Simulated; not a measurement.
# CH₅BN₂: single points with varied inputs

Aim: run CH₅BN₂ under a spread of inputs, and see what each costs and gives.

Method: the settings change from run to run; program: unnamed code, Gaussian basis.

**1. The geometry**

The geometry comes from an earlier relaxation with PBE0-D4 in a triple-zeta def2 set; it is a stationary point, not always the lowest conformer.

SMILES `N=CBN`, 9 atoms, charge 0, spin multiplicity 1.

Atoms are counted from 1 here; the program's logs count them from 0.

Bond lengths: N1–C2 1.273 Å, N1–H5 1.022 Å, C2–B3 1.572 Å, C2–H6 1.106 Å, B3–N4 1.388 Å, B3–H7 1.194 Å, N4–H8 1.005 Å, N4–H9 1.007 Å. Angles: C2–N1–H5 111.4°, N1–C2–B3 120.7°, N1–C2–H6 120.6°, B3–C2–H6 118.7°, C2–B3–N4 118.9°, C2–B3–H7 121.2°, N4–B3–H7 119.9°, B3–N4–H8 123.2°, B3–N4–H9 123.3°, H8–N4–H9 113.5°.

**2. RPBE/def2-SVP**

Set apart from the defaults: multiplicity 3, density fitting with def2-universal-jkfit, a point charge of 2.00 e beside it, relativity set to none.

The input, in.yaml:

```yaml
crystal:
  periodic: [false, false, false]
  atoms:
    - {symbol: N, position_ang: [0.017043, 1.277105, -1.640298]}
    - {symbol: C, position_ang: [-0.198003, 0.789183, -0.484017]}
    - {symbol: B, position_ang: [0.361377, -0.626919, -0.092834]}
    - {symbol: N, position_ang: [0.102559, -1.123681, 1.177059]}
    - {symbol: H, position_ang: [-0.410193, 2.200616, -1.739968]}
    - {symbol: H, position_ang: [-0.782759, 1.353820, 0.265381]}
    - {symbol: H, position_ang: [0.999865, -1.274869, -0.866380]}
    - {symbol: H, position_ang: [0.428264, -2.020139, 1.494806]}
    - {symbol: H, position_ang: [-0.429652, -0.621415, 1.869149]}
basis:
  gaussian: {orbitals: def2-SVP, fitting: {mean_field: def2-universal-jkfit}, point_charges: [{charge: 2.00, position_ang: [3.620, -0.280, -0.219]}]}
magnetization: {spin_polarized: true, initial_magnetization: 2}
hamiltonian: {xc: {name: RPBE}, pseudopotentials: {relativity: none}}
output: {forces: true}
```

The run is started by

```bash
$ dft run in.yaml --threads 2 --pin off --events-out ev --progress --plain --max-ram 4352MiB
```

Output, cut to the lines that bear on the results:

```text
Functional definition: RPBE
  name "RPBE"
  cite "Hammer, Hansen & Nørskov, Phys. Rev. B 59, 7413 (1999) doi:10.1103/PhysRevB.59.7413"
  cite "Perdew, Burke & Ernzerhof, Phys. Rev. Lett. 77, 3865 (1996) doi:10.1103/PhysRevLett.77.3865"
[...]
394 factors; integrals over basis functions are off by at most 2.3e-1 eV
[...]
mean field -4770.78067224 eV, -175.3229559536 hartree, gradient 1.0e-5 eV, S^2 2.005044; 5 other end points of the search recorded, 0 dependent functions left out
[...]
reference -4770.78070490 eV, -175.3229571536 hartree; 16, 14 occupied and 65, 67 virtual orbitals, 394 factors
Total energy: -4770.78070490 eV, -175.3229571536 hartree
Atom 0 at     0.017043     1.277105    -1.640298 Å, force    -1.176124     1.819155     0.893111 eV/Å
Atom 1 at    -0.198003     0.789183    -0.484017 Å, force     1.937597    -2.531277    -0.536438 eV/Å
Atom 2 at     0.361377    -0.626919    -0.092834 Å, force     2.569795     1.247586     0.263201 eV/Å
Atom 3 at     0.102559    -1.123681     1.177059 Å, force     0.290966    -0.418931     0.846697 eV/Å
Atom 4 at    -0.410193     2.200616    -1.739968 Å, force     0.131132     0.713580    -1.878065 eV/Å
Atom 5 at    -0.782759     1.353820     0.265381 Å, force    -0.337325     0.257688     0.288009 eV/Å
Atom 6 at     0.999865    -1.274869    -0.866380 Å, force    -0.259482    -0.430357    -0.900230 eV/Å
Atom 7 at     0.428264    -2.020139     1.494806 Å, force     0.002413    -0.712662     0.270492 eV/Å
Atom 8 at    -0.429652    -0.621415     1.869149 Å, force    -0.480734     0.151744     0.517756 eV/Å
Dipole moment:    -1.224545     0.577688     0.225119 e Å
```

Run time: 3 s. Hardware: 2 threads of Arm Neoverse V1, shared host.

Largest force 3.233 eV/Å, dipole 6.59 D, ⟨S²⟩ 2.005.

**3. revPBE0/aug-cc-pVDZ**

This run has atoms shaken by 0.03 Å, D3(BJ) with three-body dispersion, relativity set to scalar.

The input, in.yaml:

```yaml
crystal:
  periodic: [false, false, false]
  atoms:
    - {symbol: N, position_ang: [0.016890, 1.254563, -1.634372]}
    - {symbol: C, position_ang: [-0.233084, 0.733759, -0.494134]}
    - {symbol: B, position_ang: [0.346403, -0.627121, -0.058640]}
    - {symbol: N, position_ang: [0.087742, -1.124389, 1.183106]}
    - {symbol: H, position_ang: [-0.407442, 2.182643, -1.753331]}
    - {symbol: H, position_ang: [-0.729885, 1.385718, 0.235371]}
    - {symbol: H, position_ang: [0.994679, -1.235722, -0.838990]}
    - {symbol: H, position_ang: [0.438838, -1.996336, 1.457357]}
    - {symbol: H, position_ang: [-0.422015, -0.620980, 1.883057]}
basis:
  gaussian: {orbitals: aug-cc-pVDZ}
hamiltonian: {xc: {name: revPBE0}, dispersion: d3bjatm, pseudopotentials: {relativity: scalar}}
output: {forces: true}
```

The command is unchanged.

Output, cut to the lines that bear on the results:

```text
Functional definition: revPBE0
  name "revPBE0"
  cite "Zhang & Yang, Phys. Rev. Lett. 80, 890 (1998) doi:10.1103/PhysRevLett.80.890"
  cite "Adamo & Barone, J. Chem. Phys. 110, 6158 (1999) doi:10.1063/1.478522"
  cite "Perdew, Burke & Ernzerhof, Phys. Rev. Lett. 77, 3865 (1996) doi:10.1103/PhysRevLett.77.3865"
[...]
1213 factors; their error is unknown
[...]
mean field -4775.67703075 eV, -175.5028938099 hartree, gradient 6.3e-5 eV, S^2 0.000000; 0 other end points of the search recorded, 0 dependent functions left out
[...]
reference -4775.67709113 eV, -175.5028960287 hartree; 15, 15 occupied and 122, 122 virtual orbitals, 1213 factors
Total energy: -4775.99374462 eV, -175.5145328298 hartree
Relativity: scalar
Atom 0 at     0.016890     1.254563    -1.634372 Å, force     0.044982    -0.314938    -0.962783 eV/Å
Atom 1 at    -0.233084     0.733759    -0.494134 Å, force     0.179464     1.471518     0.237494 eV/Å
Atom 2 at     0.346403    -0.627121    -0.058640 Å, force     0.135462     0.011595    -1.226621 eV/Å
Atom 3 at     0.087742    -1.124389     1.183106 Å, force    -0.400014     0.589758     0.457187 eV/Å
Atom 4 at    -0.407442     2.182643    -1.753331 Å, force     0.092786    -0.078691     0.247400 eV/Å
Atom 5 at    -0.729885     1.385718     0.235371 Å, force    -0.560242    -0.099058     0.489106 eV/Å
Atom 6 at     0.994679    -1.235722    -0.838990 Å, force     0.290380    -0.376905    -0.214865 eV/Å
Atom 7 at     0.438838    -1.996336     1.457357 Å, force     0.470737    -1.285621     0.656990 eV/Å
Atom 8 at    -0.422015    -0.620980     1.883057 Å, force    -0.253556     0.082339     0.316092 eV/Å
Dipole moment:    -0.232792    -0.032469     0.687965 e Å
```

It took 3.1 s on 2 threads of Arm Neoverse V1, shared host; peak memory 0.28 GiB.

Largest force 1.519 eV/Å, dipole 3.49 D.

**4. wB97X/ANO-RCC-VTZP**

This run has charge +1, multiplicity 2.

The input, in.yaml:

```yaml
crystal:
  periodic: [false, false, false]
  atoms:
    - {symbol: N, position_ang: [0.017043, 1.277105, -1.640298]}
    - {symbol: C, position_ang: [-0.198003, 0.789183, -0.484017]}
    - {symbol: B, position_ang: [0.361377, -0.626919, -0.092834]}
    - {symbol: N, position_ang: [0.102559, -1.123681, 1.177059]}
    - {symbol: H, position_ang: [-0.410193, 2.200616, -1.739968]}
    - {symbol: H, position_ang: [-0.782759, 1.353820, 0.265381]}
    - {symbol: H, position_ang: [0.999865, -1.274869, -0.866380]}
    - {symbol: H, position_ang: [0.428264, -2.020139, 1.494806]}
    - {symbol: H, position_ang: [-0.429652, -0.621415, 1.869149]}
basis:
  gaussian: {orbitals: ANO-RCC-VTZP}
total_charge: 1
magnetization: {spin_polarized: true, initial_magnetization: 1}
hamiltonian: {xc: {name: wB97X}}
output: {forces: true}
```

The command is unchanged.

Output, cut to the lines that bear on the results:

```text
Functional definition: wB97X
  name "wB97X"
  cite "Chai & Head-Gordon, J. Chem. Phys. 128, 084106 (2008) doi:10.1063/1.2834918"
  cite "Becke, J. Chem. Phys. 107, 8554 (1997) doi:10.1063/1.475007"
[...]
  # The coefficients of nought are those of the uniform gas.
[...]
      + exact_x_lr(omega)
[...]
      + integral(e_c_pw_opposite_spin*poly(b97_u_opposite, 1, cos1, cos2, cos3, cos4))
1240 factors; their error is unknown
326 factors; integrals over basis functions are off by at most 1.1e-5 eV
[...]
mean field -4768.47232789 eV, -175.2381258632 hartree, gradient 3.1e-5 eV, S^2 0.763588; 2 other end points of the search recorded, 0 dependent functions left out
[...]
reference -4768.47229414 eV, -175.2381246232 hartree; 15, 14 occupied and 175, 176 virtual orbitals, 1240 factors
Total energy: -4768.47229414 eV, -175.2381246232 hartree
Relativity: scalar
Atom 0 at     0.017043     1.277105    -1.640298 Å, force    -2.176431     0.235393     5.154328 eV/Å
Atom 1 at    -0.198003     0.789183    -0.484017 Å, force     1.255821     0.220009    -3.425665 eV/Å
Atom 2 at     0.361377    -0.626919    -0.092834 Å, force     0.651830    -2.385812     1.383491 eV/Å
Atom 3 at     0.102559    -1.123681     1.177059 Å, force    -0.153258     0.983593    -0.857462 eV/Å
Atom 4 at    -0.410193     2.200616    -1.739968 Å, force     0.528567     0.506130    -1.965611 eV/Å
Atom 5 at    -0.782759     1.353820     0.265381 Å, force    -0.017985     0.277628    -0.304749 eV/Å
Atom 6 at     0.999865    -1.274869    -0.866380 Å, force    -0.164615     0.390478    -0.081629 eV/Å
Atom 7 at     0.428264    -2.020139     1.494806 Å, force     0.072592    -0.101842    -0.052617 eV/Å
Atom 8 at    -0.429652    -0.621415     1.869149 Å, force     0.003479    -0.125577     0.149914 eV/Å
Dipole moment:    -0.325930     0.593126     0.064561 e Å
```

It took 54 s on 2 threads of Arm Neoverse V1, shared host; peak memory 0.89 GiB.

Largest force 5.600 eV/Å, ⟨S²⟩ 0.764.

**5. SVWN5/def2-mTZVPP**

Changes to in.yaml since step 4:

```diff
@@ -13,6 +13,4 @@
 basis:
-  gaussian: {orbitals: ANO-RCC-VTZP}
-total_charge: 1
-magnetization: {spin_polarized: true, initial_magnetization: 1}
-hamiltonian: {xc: {name: wB97X}}
+  gaussian: {orbitals: def2-mTZVPP}
+hamiltonian: {xc: {name: SVWN5}}
 output: {forces: true}
```

Same command.

Output, cut to the lines that bear on the results:

```text
Functional definition: SVWN5
  name "SVWN5"
  cite "Dirac, Proc. Camb. Phil. Soc. 26, 376 (1930) doi:10.1017/S0305004100016108"
  cite "Slater, Phys. Rev. 81, 385 (1951) doi:10.1103/PhysRev.81.385"
  cite "Vosko, Wilk & Nusair, Can. J. Phys. 58, 1200 (1980) doi:10.1139/p80-159"
[...]
956 factors; their error is unknown
[...]
mean field -4734.51801361 eV, -173.9903278286 hartree, gradient 1.6e-5 eV, S^2 0.000000; 0 other end points of the search recorded, 0 dependent functions left out
[...]
reference -4734.51804632 eV, -173.9903290307 hartree; 15, 15 occupied and 96, 96 virtual orbitals, 956 factors
Total energy: -4734.51804632 eV, -173.9903290307 hartree
Atom 0 at     0.017043     1.277105    -1.640298 Å, force     0.225112    -0.317299    -0.161288 eV/Å
Atom 1 at    -0.198003     0.789183    -0.484017 Å, force     0.257329    -0.604125     0.119338 eV/Å
Atom 2 at     0.361377    -0.626919    -0.092834 Å, force    -0.207884     0.316348     0.119102 eV/Å
Atom 3 at     0.102559    -1.123681     1.177059 Å, force     0.135341     0.276116    -0.684164 eV/Å
Atom 4 at    -0.410193     2.200616    -1.739968 Å, force    -0.186925     0.445537    -0.095860 eV/Å
Atom 5 at    -0.782759     1.353820     0.265381 Å, force    -0.203613     0.187266     0.272277 eV/Å
Atom 6 at     0.999865    -1.274869    -0.866380 Å, force     0.108153    -0.114194    -0.125750 eV/Å
Atom 7 at     0.428264    -2.020139     1.494806 Å, force     0.188136    -0.506805     0.169736 eV/Å
Atom 8 at    -0.429652    -0.621415     1.869149 Å, force    -0.315648     0.317155     0.386610 eV/Å
Dipole moment:    -0.258636    -0.044570     0.701627 e Å
```

Wall time 1 s (2 threads of Arm Neoverse V1, shared host).

Largest force 0.750 eV/Å, dipole 3.60 D.

**6. SPW92/6-31++G****

Options: a grid of angular degree 47.

Changes to in.yaml since step 5:

```diff
@@ -13,4 +13,3 @@
 basis:
-  gaussian: {orbitals: def2-mTZVPP}
-hamiltonian: {xc: {name: SVWN5}}
-output: {forces: true}
+  gaussian: {orbitals: "6-31++G**", final_grid: {core_spheres: 20, valence_spheres: 16, degree: 47}}
+hamiltonian: {xc: {name: SPW92}}
```

Same command.

Output:

```text
Functional definition: SPW92
  name "SPW92"
  cite "Dirac, Proc. Camb. Phil. Soc. 26, 376 (1930) doi:10.1017/S0305004100016108"
  cite "Slater, Phys. Rev. 81, 385 (1951) doi:10.1103/PhysRev.81.385"
  cite "Perdew & Wang, Phys. Rev. B 45, 13244 (1992) doi:10.1103/PhysRevB.45.13244"
  exchange = slater_x
  correlation = pw_c
1077 factors; their error is unknown
mean field evaluation 1: about -4717.5125 eV, gradient 8.3e1 eV
mean field evaluation 2: about -4682.5818 eV, gradient 1.4e2 eV
mean field evaluation 4: about -4731.7434 eV, gradient 2.3e1 eV
mean field evaluation 8: about -4732.9550 eV, gradient 2.7e-1 eV
mean field evaluation 16: about -4732.8991 eV, gradient 6.7e-5 eV
mean field -4732.89908075 eV, -173.9308331433 hartree, gradient 6.7e-5 eV, S^2 0.000000; 0 other end points of the search recorded, 0 dependent functions left out
reference -4732.89916350 eV, -173.9308361842 hartree; 15, 15 occupied and 91, 91 virtual orbitals, 1077 factors
Total energy: -4732.89916350 eV, -173.9308361842 hartree
```

It took 1.4 s on 2 threads of Arm Neoverse V1, shared host.

(Continued in part 2 of 2.)
